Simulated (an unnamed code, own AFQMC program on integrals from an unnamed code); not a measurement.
# The arsenic atom (quartet): quantum Monte Carlo beside coupled cluster, cc-pVTZ

Aim: compute the arsenic atom (quartet) with auxiliary-field quantum Monte Carlo on the same integrals as coupled cluster, and set the energies side by side.

Computed with the unnamed code, Gaussian basis, and an in-house AFQMC program on its integrals; all values are calculated. Level: cc-pVTZ, frozen cores.

To be run: Full CI; PBE (unrestricted); r2SCAN (unrestricted); PBE0 (unrestricted); B3LYP (unrestricted); CCSD(T) on UHF; wB97M-V (unrestricted); B2PLYP (unrestricted); Full CI; Full CI (sextet); CCSDT(Q) on UHF; CCSDTQ on UHF; Phaseless AFQMC, CISD trial on UHF; Phaseless AFQMC, single-determinant trial on UHF.

1 further run of the same task is left out (it didn't finish).

## (1) The atom

A free atom, in its lowest state of this spin that the program finds. No spin-orbit coupling is included. The filled d shell of As may be among the frozen orbitals whatever the setting's name suggests; the logs give the count.

1 atom, charge 0, spin multiplicity 4.

## (2) Full CI

in.yaml

```yaml
crystal:
  periodic: [false, false, false]
  atoms:
    - {symbol: As, position_ang: [0.000000, 0.000000, 0.000000]}
basis:
  gaussian: {orbitals: cc-pVTZ}
magnetization: {spin_polarized: false, initial_magnetization: 3}
correlation: {method: fci, electrons: outside_noble_gas}
```

Run with:

```sh
$ dft run in.yaml --threads 1 --pin off --events-out ev --progress --plain --max-ram 24576MiB --backend cuda --devices 0, --max-vram 18GiB
```

Standard output:

```text
Functional definition: HF
  name "HF"
  cite "Fock, Z. Phys. 61, 126 (1930) doi:10.1007/BF01340294"
  parent pbe
  exchange = exact_x
  correlation = 0
385 factors; integrals over basis functions are off by at most 4.2e-8 eV
mean field evaluation 1: about -60796.3648 eV, gradient 4.1e0 eV
mean field evaluation 2: about -60796.3649 eV, gradient 4.1e0 eV
mean field evaluation 4: about -60796.6566 eV, gradient 5.8e-1 eV
mean field evaluation 8: about -60796.6591 eV, gradient 6.7e-5 eV
mean field -60796.65911864 eV, -2234.2360131542 hartree, gradient 4.5e-6 eV, S^2 3.750000; 0 other end points of the search recorded, 0 dependent functions left out
mean field evaluation 16: about -60796.6886 eV, gradient 3.8e-1 eV
14 core orbitals not correlated: weight in the atoms' cores, before any rotation towards them, 1.000 or more for the frozen orbitals, at most 0.000 for the correlated occupied ones
reference -60796.65911864 eV, -2234.2360131542 hartree; 4, 1 occupied and 25, 28 virtual orbitals, 385 factors
state -60799.10069769 eV, -2234.3257395296 hartree
Total energy: -60799.10069769 eV, -2234.3257395296 hartree
```

It took 11 s on 1 × NVIDIA H100 80GB HBM3 with 1 thread of AMD EPYC 7R13 (Zen 3), shared host; peak host memory 0.77 GiB.

From the report: 86,784 determinants, symmetry Au.

## (3) PBE (unrestricted)

in.yaml

```yaml
crystal:
  periodic: [false, false, false]
  atoms:
    - {symbol: As, position_ang: [0.000000, 0.000000, 0.000000]}
basis:
  gaussian: {orbitals: cc-pVTZ}
magnetization: {spin_polarized: true, initial_magnetization: 3}
hamiltonian: {xc: {name: PBE}}
output: {orbitals: {seedname: orbitals}}
```

Run with:

```sh
$ dft run in.yaml --threads 1 --pin off --events-out ev --progress --plain --max-ram 8192MiB --backend cpu
```

Standard output:

```text
Functional definition: PBE
  name "PBE"
  cite "Perdew, Burke & Ernzerhof, Phys. Rev. Lett. 77, 3865 (1996) doi:10.1103/PhysRevLett.77.3865"
  parent pbe
  parameter kappa = 0.804
  parameter beta = 0.06672455060314922
  exchange = pbe_x(kappa = kappa, mu = beta*pi^2/3)
  correlation = pbe_c(beta = beta)
371 factors; their error is unknown
mean field evaluation 1: about -60831.2859 eV, gradient 5.9e0 eV
mean field evaluation 2: about -60831.3740 eV, gradient 3.0e0 eV
mean field evaluation 4: about -60831.3922 eV, gradient 5.0e-2 eV
mean field evaluation 8: about -60831.3855 eV, gradient 2.2e-5 eV
mean field -60831.38547154 eV, -2235.5121830851 hartree, gradient 2.2e-5 eV, S^2 3.750501; 0 other end points of the search recorded, 0 dependent functions left out
reference -60831.38549926 eV, -2235.5121841037 hartree; 18, 15 occupied and 25, 28 virtual orbitals, 371 factors
Total energy: -60831.38549926 eV, -2235.5121841037 hartree
```

Run time: 0.55 s. Hardware: 1 thread of AMD EPYC 7R13 (Zen 3), shared host; peak memory 0.71 GiB.

From the report: ⟨S²⟩ of the determinant 3.751 (pure quartet: 3.75).

## (4) r2SCAN (unrestricted)

in.yaml, as its differences from that of step 3:

```diff
@@ -7,3 +7,2 @@
 magnetization: {spin_polarized: true, initial_magnetization: 3}
-hamiltonian: {xc: {name: PBE}}
-output: {orbitals: {seedname: orbitals}}
+hamiltonian: {xc: {name: r2SCAN}}
```

Same command.

Standard output:

```text
Functional definition: r2SCAN
  name "r2SCAN"
  cite "Furness, Kaplan, Ning, Perdew & Sun, J. Phys. Chem. Lett. 11, 8208 (2020) doi:10.1021/acs.jpclett.0c02405"
  cite "Furness, Kaplan, Ning, Perdew & Sun, J. Phys. Chem. Lett. 11, 9248 (2020) doi:10.1021/acs.jpclett.0c03077"
  parent r2scan
  parameter k0 = 0.174
  parameter k1 = 0.065
  parameter a1 = 4.9479
  exchange = r2scan_x(k0 = k0, k1 = k1, a1 = a1)
  correlation = r2scan_c
371 factors; their error is unknown
mean field evaluation 1: about -60840.2858 eV, gradient 4.0e0 eV
mean field evaluation 2: about -60840.3513 eV, gradient 1.1e0 eV
mean field evaluation 4: about -60840.3552 eV, gradient 1.1e-1 eV
mean field evaluation 8: about -60840.3481 eV, gradient 4.4e-5 eV
mean field -60840.34814494 eV, -2235.8415552574 hartree, gradient 4.3e-5 eV, S^2 3.750689; 0 other end points of the search recorded, 0 dependent functions left out
reference -60840.34815367 eV, -2235.8415555782 hartree; 18, 15 occupied and 25, 28 virtual orbitals, 371 factors
Total energy: -60840.34815367 eV, -2235.8415555782 hartree
```

Run time: 1.1 s. Hardware: 1 thread of AMD EPYC 7R13 (Zen 3), shared host; peak memory 0.71 GiB.

From the report: ⟨S²⟩ of the determinant 3.751 (pure quartet: 3.75).

## (5) PBE0 (unrestricted)

in.yaml, as its differences from that of step 4:

```diff
@@ -7,2 +7,3 @@
 magnetization: {spin_polarized: true, initial_magnetization: 3}
-hamiltonian: {xc: {name: r2SCAN}}
+hamiltonian: {xc: {name: PBE0}}
+output: {orbitals: {seedname: orbitals}}
```

The command is unchanged.

Standard output:

```text
Functional definition: PBE0
  name "PBE0"
  cite "Adamo & Barone, J. Chem. Phys. 110, 6158 (1999) doi:10.1063/1.478522"
  cite "Perdew, Burke & Ernzerhof, Phys. Rev. Lett. 77, 3865 (1996) doi:10.1103/PhysRevLett.77.3865"
  parent pbe
  parameter a = 0.25
  parameter kappa = 0.804
  parameter beta = 0.06672455060314922
  exchange = (1 - a)*pbe_x(kappa = kappa, mu = beta*pi^2/3) + a*exact_x
  correlation = pbe_c(beta = beta)
283 factors; integrals over basis functions are off by at most 2.3e-4 eV
mean field evaluation 1: about -60833.2241 eV, gradient 3.1e0 eV
mean field evaluation 2: about -60833.2633 eV, gradient 7.7e-1 eV
mean field evaluation 4: about -60833.2655 eV, gradient 1.6e-1 eV
mean field evaluation 8: about -60833.2656 eV, gradient 7.4e-5 eV
mean field -60833.26557529 eV, -2235.5812756234 hartree, gradient 7.4e-5 eV, S^2 3.750548; 0 other end points of the search recorded, 0 dependent functions left out
reference -60833.26559600 eV, -2235.5812763847 hartree; 18, 15 occupied and 25, 28 virtual orbitals, 283 factors
Total energy: -60833.26559600 eV, -2235.5812763847 hartree
```

It took 0.7 s on 1 thread of AMD EPYC 7R13 (Zen 3), shared host; peak memory 0.71 GiB.

From the report: ⟨S²⟩ of the determinant 3.751 (pure quartet: 3.75).

## (6) B3LYP (unrestricted)

in.yaml, as its differences from that of step 5:

```diff
@@ -7,3 +7,2 @@
 magnetization: {spin_polarized: true, initial_magnetization: 3}
-hamiltonian: {xc: {name: PBE0}}
-output: {orbitals: {seedname: orbitals}}
+hamiltonian: {xc: {name: B3LYP}}
```

Same command.

Standard output:

```text
Functional definition: B3LYP
  name "B3LYP"
  cite "Stephens, Devlin, Chabalowski & Frisch, J. Phys. Chem. 98, 11623 (1994) doi:10.1021/j100096a001"
  cite "Becke, Phys. Rev. A 38, 3098 (1988) doi:10.1103/PhysRevA.38.3098"
  cite "Lee, Yang & Parr, Phys. Rev. B 37, 785 (1988) doi:10.1103/PhysRevB.37.785"
  cite "Vosko, Wilk & Nusair, Can. J. Phys. 58, 1200 (1980) doi:10.1139/p80-159"
  parameter a0 = 0.2
  parameter ax = 0.72
  parameter ac = 0.81
  exchange = (1 - a0 - ax)*slater_x + ax*b88_x + a0*exact_x
  correlation = (1 - ac)*vwn_rpa_c + ac*lyp_c
283 factors; integrals over basis functions are off by at most 2.3e-4 eV
mean field evaluation 1: about -60841.6426 eV, gradient 3.9e0 eV
mean field evaluation 2: about -60841.6974 eV, gradient 1.2e0 eV
mean field evaluation 4: about -60841.7017 eV, gradient 1.5e-1 eV
mean field evaluation 8: about -60841.7018 eV, gradient 2.6e-5 eV
mean field -60841.70177296 eV, -2235.8913001696 hartree, gradient 2.7e-5 eV, S^2 3.750425; 0 other end points of the search recorded, 0 dependent functions left out
reference -60841.70193076 eV, -2235.8913059687 hartree; 18, 15 occupied and 25, 28 virtual orbitals, 283 factors
Total energy: -60841.70193076 eV, -2235.8913059687 hartree
```

It took 0.64 s on 1 thread of AMD EPYC 7R13 (Zen 3), shared host; peak memory 0.71 GiB.

From the report: ⟨S²⟩ of the determinant 3.750 (pure quartet: 3.75).

## (7) CCSD(T) on UHF

in.yaml, as its differences from that of step 6:

```diff
@@ -7,2 +7,2 @@
 magnetization: {spin_polarized: true, initial_magnetization: 3}
-hamiltonian: {xc: {name: B3LYP}}
+correlation: {method: ccsd_t, electrons: outside_noble_gas, hamiltonian_folder: ham}
```

Run with:

```sh
$ dft run in.yaml --threads 1 --pin off --events-out ev --progress --plain --max-ram 24576MiB --backend cuda --devices 0, --max-vram 18GiB
```

Standard output:

```text
Functional definition: HF
  name "HF"
  cite "Fock, Z. Phys. 61, 126 (1930) doi:10.1007/BF01340294"
  parent pbe
  exchange = exact_x
  correlation = 0
283 factors; integrals over basis functions are off by at most 2.3e-4 eV
mean field evaluation 1: about -60796.5931 eV, gradient 3.4e0 eV
mean field evaluation 2: about -60796.5946 eV, gradient 3.4e0 eV
mean field evaluation 4: about -60796.6887 eV, gradient 3.8e-1 eV
mean field evaluation 8: about -60796.6897 eV, gradient 8.0e-7 eV
mean field evaluation 16: about -60796.6896 eV, gradient 7.8e-2 eV
mean field -60796.68967462 eV, -2234.2371360660 hartree, gradient 1.5e-6 eV, S^2 3.750982; 0 other end points of the search recorded, 0 dependent functions left out
14 core orbitals not correlated: weight in the atoms' cores, before any rotation towards them, 1.000 or more for the frozen orbitals, at most 0.000 for the correlated occupied ones
reference -60796.68967462 eV, -2234.2371360660 hartree; 4, 1 occupied and 25, 28 virtual orbitals, 283 factors
second order -1.94316947 eV of doubles, -0.00000000 eV of singles
cycle   1  -2.25380069 eV  change   -3.1e-1 eV  update   3.8e-2
cycle   2  -2.33110154 eV  change   -7.7e-2 eV  update   1.0e-2
cycle   3  -2.33436008 eV  change   -3.3e-3 eV  update   1.8e-3
cycle   4  -2.33436972 eV  change   -9.6e-6 eV  update   2.9e-4
cycle   5  -2.33429081 eV  change    7.9e-5 eV  update   4.1e-5
cycle   6  -2.33431629 eV  change   -2.5e-5 eV  update   1.2e-5
cycle   7  -2.33430973 eV  change    6.6e-6 eV  update   2.4e-6
cycle   8  -2.33431066 eV  change   -9.3e-7 eV  update   2.6e-7
perturbative correction -0.07738685 eV, -0.0028439141 hartree
Total energy: -60799.10137213 eV, -2234.3257643146 hartree
```

It took 4.6 s on 1 × NVIDIA H100 80GB HBM3 with 1 thread of AMD EPYC 7R13 (Zen 3), shared host; peak host memory 0.84 GiB.

From the report: ⟨S²⟩ of the determinant 3.751 (pure quartet: 3.75); correlation -2.4117 eV; T1 0.003; largest double amplitude 0.05.

This run also writes the integrals to the folder ham.

## (8) wB97M-V (unrestricted)

in.yaml

```yaml
crystal:
  periodic: [false, false, false]
  atoms:
    - {symbol: As, position_ang: [0.000000, 0.000000, 0.000000]}
basis:
  gaussian: {orbitals: cc-pVTZ}
magnetization: {spin_polarized: true, initial_magnetization: 3}
hamiltonian: {xc: {name: wB97M-V}}
output: {orbitals: {seedname: orbitals}}
```

Run with:

```sh
$ dft run in.yaml --threads 1 --pin off --events-out ev --progress --plain --max-ram 8192MiB --backend cpu
```

Standard output:

```text
Functional definition: wB97M-V
  name "wB97M-V"
  cite "Mardirossian & Head-Gordon, J. Chem. Phys. 144, 214110 (2016) doi:10.1063/1.4952647"
  cite "Becke, J. Chem. Phys. 107, 8554 (1997) doi:10.1063/1.475007"
  cite "Vydrov & Van Voorhis, J. Chem. Phys. 133, 244103 (2010) doi:10.1063/1.3521275"
  # Of w^i u^j: cxij and so on, Table III.
  parameter omega = 0.3/bohr
  parameter cx = 0.15
  parameter cx01 = 1.007
  parameter cx10 = 0.259
  parameter css00 = 0.443
  parameter css04 = -1.437
  parameter css10 = -4.535
  parameter css20 = -3.390
  parameter css43 = 4.278
  parameter cos00 = 1.000
  parameter cos10 = 1.358
  parameter cos20 = 2.924
  parameter cos21 = -8.812
  parameter cos60 = -1.390
  parameter cos61 = 9.142
  parameter b = 6.0
  parameter c = 0.01
  gx(w, u) = 1 - cx + cx01*u + cx10*w
  gss(w, u) = css00 + css04*u^4 + css10*w + css20*w^2 + css43*w^4*u^3
  gos(w, u) = cos00 + cos10*w + (cos20 + cos21*u)*w^2 + (cos60 + cos61*u)*w^6
  exchange = spin_sum(e_x_unif_sr(omega)*gx(b97_w, b97_u_x)) + cx*exact_x_sr(omega) + exact_x_lr(omega)
  correlation = spin_sum(e_c_pw_mod_same_spin*gss(b97_w, b97_u_same))
      + integral(e_c_pw_mod_opposite_spin*gos(b97_w_opposite, b97_u_opposite)) + vv10(b, c)
283 factors; integrals over basis functions are off by at most 2.3e-4 eV
63 factors; integrals over basis functions are off by at most 1.1e-4 eV
mean field evaluation 1: about -60837.3033 eV, gradient 2.9e0 eV
mean field evaluation 2: about -60837.3298 eV, gradient 1.2e0 eV
mean field evaluation 4: about -60837.3333 eV, gradient 4.3e-2 eV
mean field evaluation 8: about -60837.3331 eV, gradient 8.3e-4 eV
mean field -60837.33313353 eV, -2235.7307556318 hartree, gradient 5.0e-5 eV, S^2 3.750571; 0 other end points of the search recorded, 0 dependent functions left out
reference -60837.33315621 eV, -2235.7307564653 hartree; 18, 15 occupied and 25, 28 virtual orbitals, 283 factors
Total energy: -60837.33315621 eV, -2235.7307564653 hartree
```

Run time: 1.9 s. Hardware: 1 thread of AMD EPYC 7R13 (Zen 3), shared host; peak memory 0.71 GiB.

From the report: ⟨S²⟩ of the determinant 3.751 (pure quartet: 3.75).

## (9) B2PLYP (unrestricted)

in.yaml

```yaml
crystal:
  periodic: [false, false, false]
  atoms:
    - {symbol: As, position_ang: [0.000000, 0.000000, 0.000000]}
basis:
  gaussian: {orbitals: cc-pVTZ}
magnetization: {spin_polarized: true, initial_magnetization: 3}
hamiltonian: {xc: {name: B2PLYP}}
correlation: {electrons: outside_noble_gas}
```

Same command.

Standard output:

```text
Functional definition: B2PLYP
  name "B2PLYP"
  cite "Grimme, J. Chem. Phys. 124, 034108 (2006) doi:10.1063/1.2148954"
  cite "Becke, Phys. Rev. A 38, 3098 (1988) doi:10.1103/PhysRevA.38.3098"
  cite "Lee, Yang & Parr, Phys. Rev. B 37, 785 (1988) doi:10.1103/PhysRevB.37.785"
  parameter a = 0.53
  parameter c = 0.27
  exchange = (1 - a)*b88_x + a*exact_x
  correlation = (1 - c)*lyp_c + c*(mp2_os + mp2_ss)
283 factors; integrals over basis functions are off by at most 2.3e-4 eV
mean field evaluation 1: about -60828.8210 eV, gradient 2.3e0 eV
mean field evaluation 2: about -60828.8218 eV, gradient 2.2e0 eV
mean field evaluation 4: about -60828.8565 eV, gradient 1.7e-1 eV
mean field evaluation 8: about -60828.8566 eV, gradient 7.2e-4 eV
mean field -60828.85660447 eV, -2235.4192489342 hartree, gradient 7.1e-7 eV, S^2 3.750563; 0 other end points of the search recorded, 0 dependent functions left out
14 core orbitals not correlated: weight in the atoms' cores, before any rotation towards them, 1.000 or more for the frozen orbitals, at most 0.000 for the correlated occupied ones
reference -60828.85670438 eV, -2235.4192526062 hartree; 4, 1 occupied and 25, 28 virtual orbitals, 283 factors
second order -2.37407734 eV of doubles, -0.00000000 eV of singles
Total energy: -60829.49770527 eV, -2235.4428089541 hartree
```

Run time: 0.74 s. Hardware: 1 thread of AMD EPYC 7R13 (Zen 3), shared host; peak memory 0.71 GiB.

From the report: ⟨S²⟩ of the determinant 3.751 (pure quartet: 3.75).

## (10) Full CI

in.yaml

```yaml
hamiltonian:
  integrals:
    folder: ../ham
correlation: {method: fci}
```

Run with:

```sh
$ dft run in.yaml --threads 1 --pin off --events-out ev --progress --plain --max-ram 24576MiB --backend cuda --devices 0, --max-vram 18GiB
```

Standard output:

```text
Functional definition: HF
  name "HF"
  cite "Fock, Z. Phys. 61, 126 (1930) doi:10.1007/BF01340294"
  parent pbe
  exchange = exact_x
  correlation = 0
reference -60796.68967462 eV, -2234.2371360660 hartree; 4, 1 occupied and 25, 28 virtual orbitals, 283 factors
state -60799.11938773 eV, -2234.3264263759 hartree
Total energy: -60799.11938773 eV, -2234.3264263759 hartree
```

It took 11 s on 1 × NVIDIA H100 80GB HBM3 with 1 thread of AMD EPYC 7R13 (Zen 3), shared host; peak host memory 0.73 GiB.

From the report: 86,784 determinants.

## (11) Full CI (sextet)

in.yaml

```yaml
crystal:
  periodic: [false, false, false]
  atoms:
    - {symbol: As, position_ang: [0.000000, 0.000000, 0.000000]}
basis:
  gaussian: {orbitals: cc-pVTZ}
magnetization: {spin_polarized: false, initial_magnetization: 5}
correlation: {method: fci, electrons: outside_noble_gas}
```

The command is unchanged.

Standard output:

```text
Functional definition: HF
  name "HF"
  cite "Fock, Z. Phys. 61, 126 (1930) doi:10.1007/BF01340294"
  parent pbe
  exchange = exact_x
  correlation = 0
385 factors; integrals over basis functions are off by at most 4.2e-8 eV
mean field evaluation 1: about -60781.1505 eV, gradient 1.2e1 eV
mean field evaluation 2: about -60781.2578 eV, gradient 1.2e1 eV
mean field evaluation 4: about -60782.5258 eV, gradient 6.5e-1 eV
mean field evaluation 8: about -60782.5333 eV, gradient 1.8e-5 eV
mean field evaluation 16: about -60782.3859 eV, gradient 1.6e0 eV
mean field evaluation 32: about -60782.5554 eV, gradient 8.9e-1 eV
a density is far from that of the atoms, so the factors are made again for it
390 factors; integrals over basis functions are off by at most 4.2e-8 eV
mean field evaluation 64: about -60782.5264 eV, gradient 8.2e-1 eV
mean field -60782.53333152 eV, -2233.7169000525 hartree, gradient 9.2e-7 eV, S^2 8.750000; 7 other end points of the search recorded, 0 dependent functions left out
mean field evaluation 96: about -60782.5936 eV, gradient 6.2e-2 eV
mean field evaluation 128: about -60782.5906 eV, gradient 2.9e-1 eV
14 core orbitals not correlated: weight in the atoms' cores, before any rotation towards them, 1.000 or more for the frozen orbitals, at most 0.000 for the correlated occupied ones
reference -60782.53333152 eV, -2233.7169000525 hartree; 5, 0 occupied and 24, 29 virtual orbitals, 390 factors
state -60783.70665041 eV, -2233.7600187264 hartree
Total energy: -60783.70665041 eV, -2233.7600187264 hartree
```

It took 7.5 s on 1 × NVIDIA H100 80GB HBM3 with 1 thread of AMD EPYC 7R13 (Zen 3), shared host; peak host memory 0.78 GiB.

From the report: 15,022 determinants, symmetry Au.

## (12) CCSDT(Q) on UHF

in.yaml

```yaml
crystal:
  periodic: [false, false, false]
  atoms:
    - {symbol: As, position_ang: [0.000000, 0.000000, 0.000000]}
basis:
  gaussian: {orbitals: cc-pVTZ}
magnetization: {spin_polarized: true, initial_magnetization: 3}
correlation: {method: ccsdt_q, electrons: outside_noble_gas}
```

The command is unchanged.

Standard output:

```text
Functional definition: HF
  name "HF"
  cite "Fock, Z. Phys. 61, 126 (1930) doi:10.1007/BF01340294"
  parent pbe
  exchange = exact_x
  correlation = 0
385 factors; integrals over basis functions are off by at most 4.2e-8 eV
mean field evaluation 1: about -60796.5904 eV, gradient 3.4e0 eV
mean field evaluation 2: about -60796.5943 eV, gradient 3.4e0 eV
mean field evaluation 4: about -60796.6886 eV, gradient 3.8e-1 eV
mean field evaluation 8: about -60796.6897 eV, gradient 3.2e-4 eV
mean field evaluation 16: about -60796.6897 eV, gradient 2.1e-6 eV
mean field -60796.68967572 eV, -2234.2371361064 hartree, gradient 2.1e-6 eV, S^2 3.750982; 0 other end points of the search recorded, 0 dependent functions left out
14 core orbitals not correlated: weight in the atoms' cores, before any rotation towards them, 1.000 or more for the frozen orbitals, at most 0.000 for the correlated occupied ones
reference -60796.68967572 eV, -2234.2371361064 hartree; 4, 1 occupied and 25, 28 virtual orbitals, 385 factors
second order -1.94318289 eV of doubles, -0.00000000 eV of singles
cycle   1  -2.25380952 eV  change   -3.1e-1 eV  update   4.5e-2
cycle   2  -2.43248500 eV  change   -1.8e-1 eV  update   1.7e-2
cycle   3  -2.42563212 eV  change    6.9e-3 eV  update   1.9e-3
cycle   4  -2.42811344 eV  change   -2.5e-3 eV  update   7.5e-4
cycle   5  -2.42739526 eV  change    7.2e-4 eV  update   1.3e-4
cycle   6  -2.42743591 eV  change   -4.1e-5 eV  update   2.6e-5
cycle   7  -2.42744733 eV  change   -1.1e-5 eV  update   8.8e-6
cycle   8  -2.42743991 eV  change    7.4e-6 eV  update   2.1e-6
cycle   9  -2.42744184 eV  change   -1.9e-6 eV  update   5.2e-7
cycle  10  -2.42744173 eV  change    1.2e-7 eV  update   8.9e-8
perturbative correction -0.00194826 eV, -0.0000715974 hartree
Total energy: -60799.11906571 eV, -2234.3264145418 hartree
```

It took 6.5 s on 1 × NVIDIA H100 80GB HBM3 with 1 thread of AMD EPYC 7R13 (Zen 3), shared host; peak host memory 0.86 GiB.

From the report: ⟨S²⟩ of the determinant 3.751 (pure quartet: 3.75); correlation -2.4294 eV; T1 0.003; largest double amplitude 0.06.

[end of part 1 of 2]
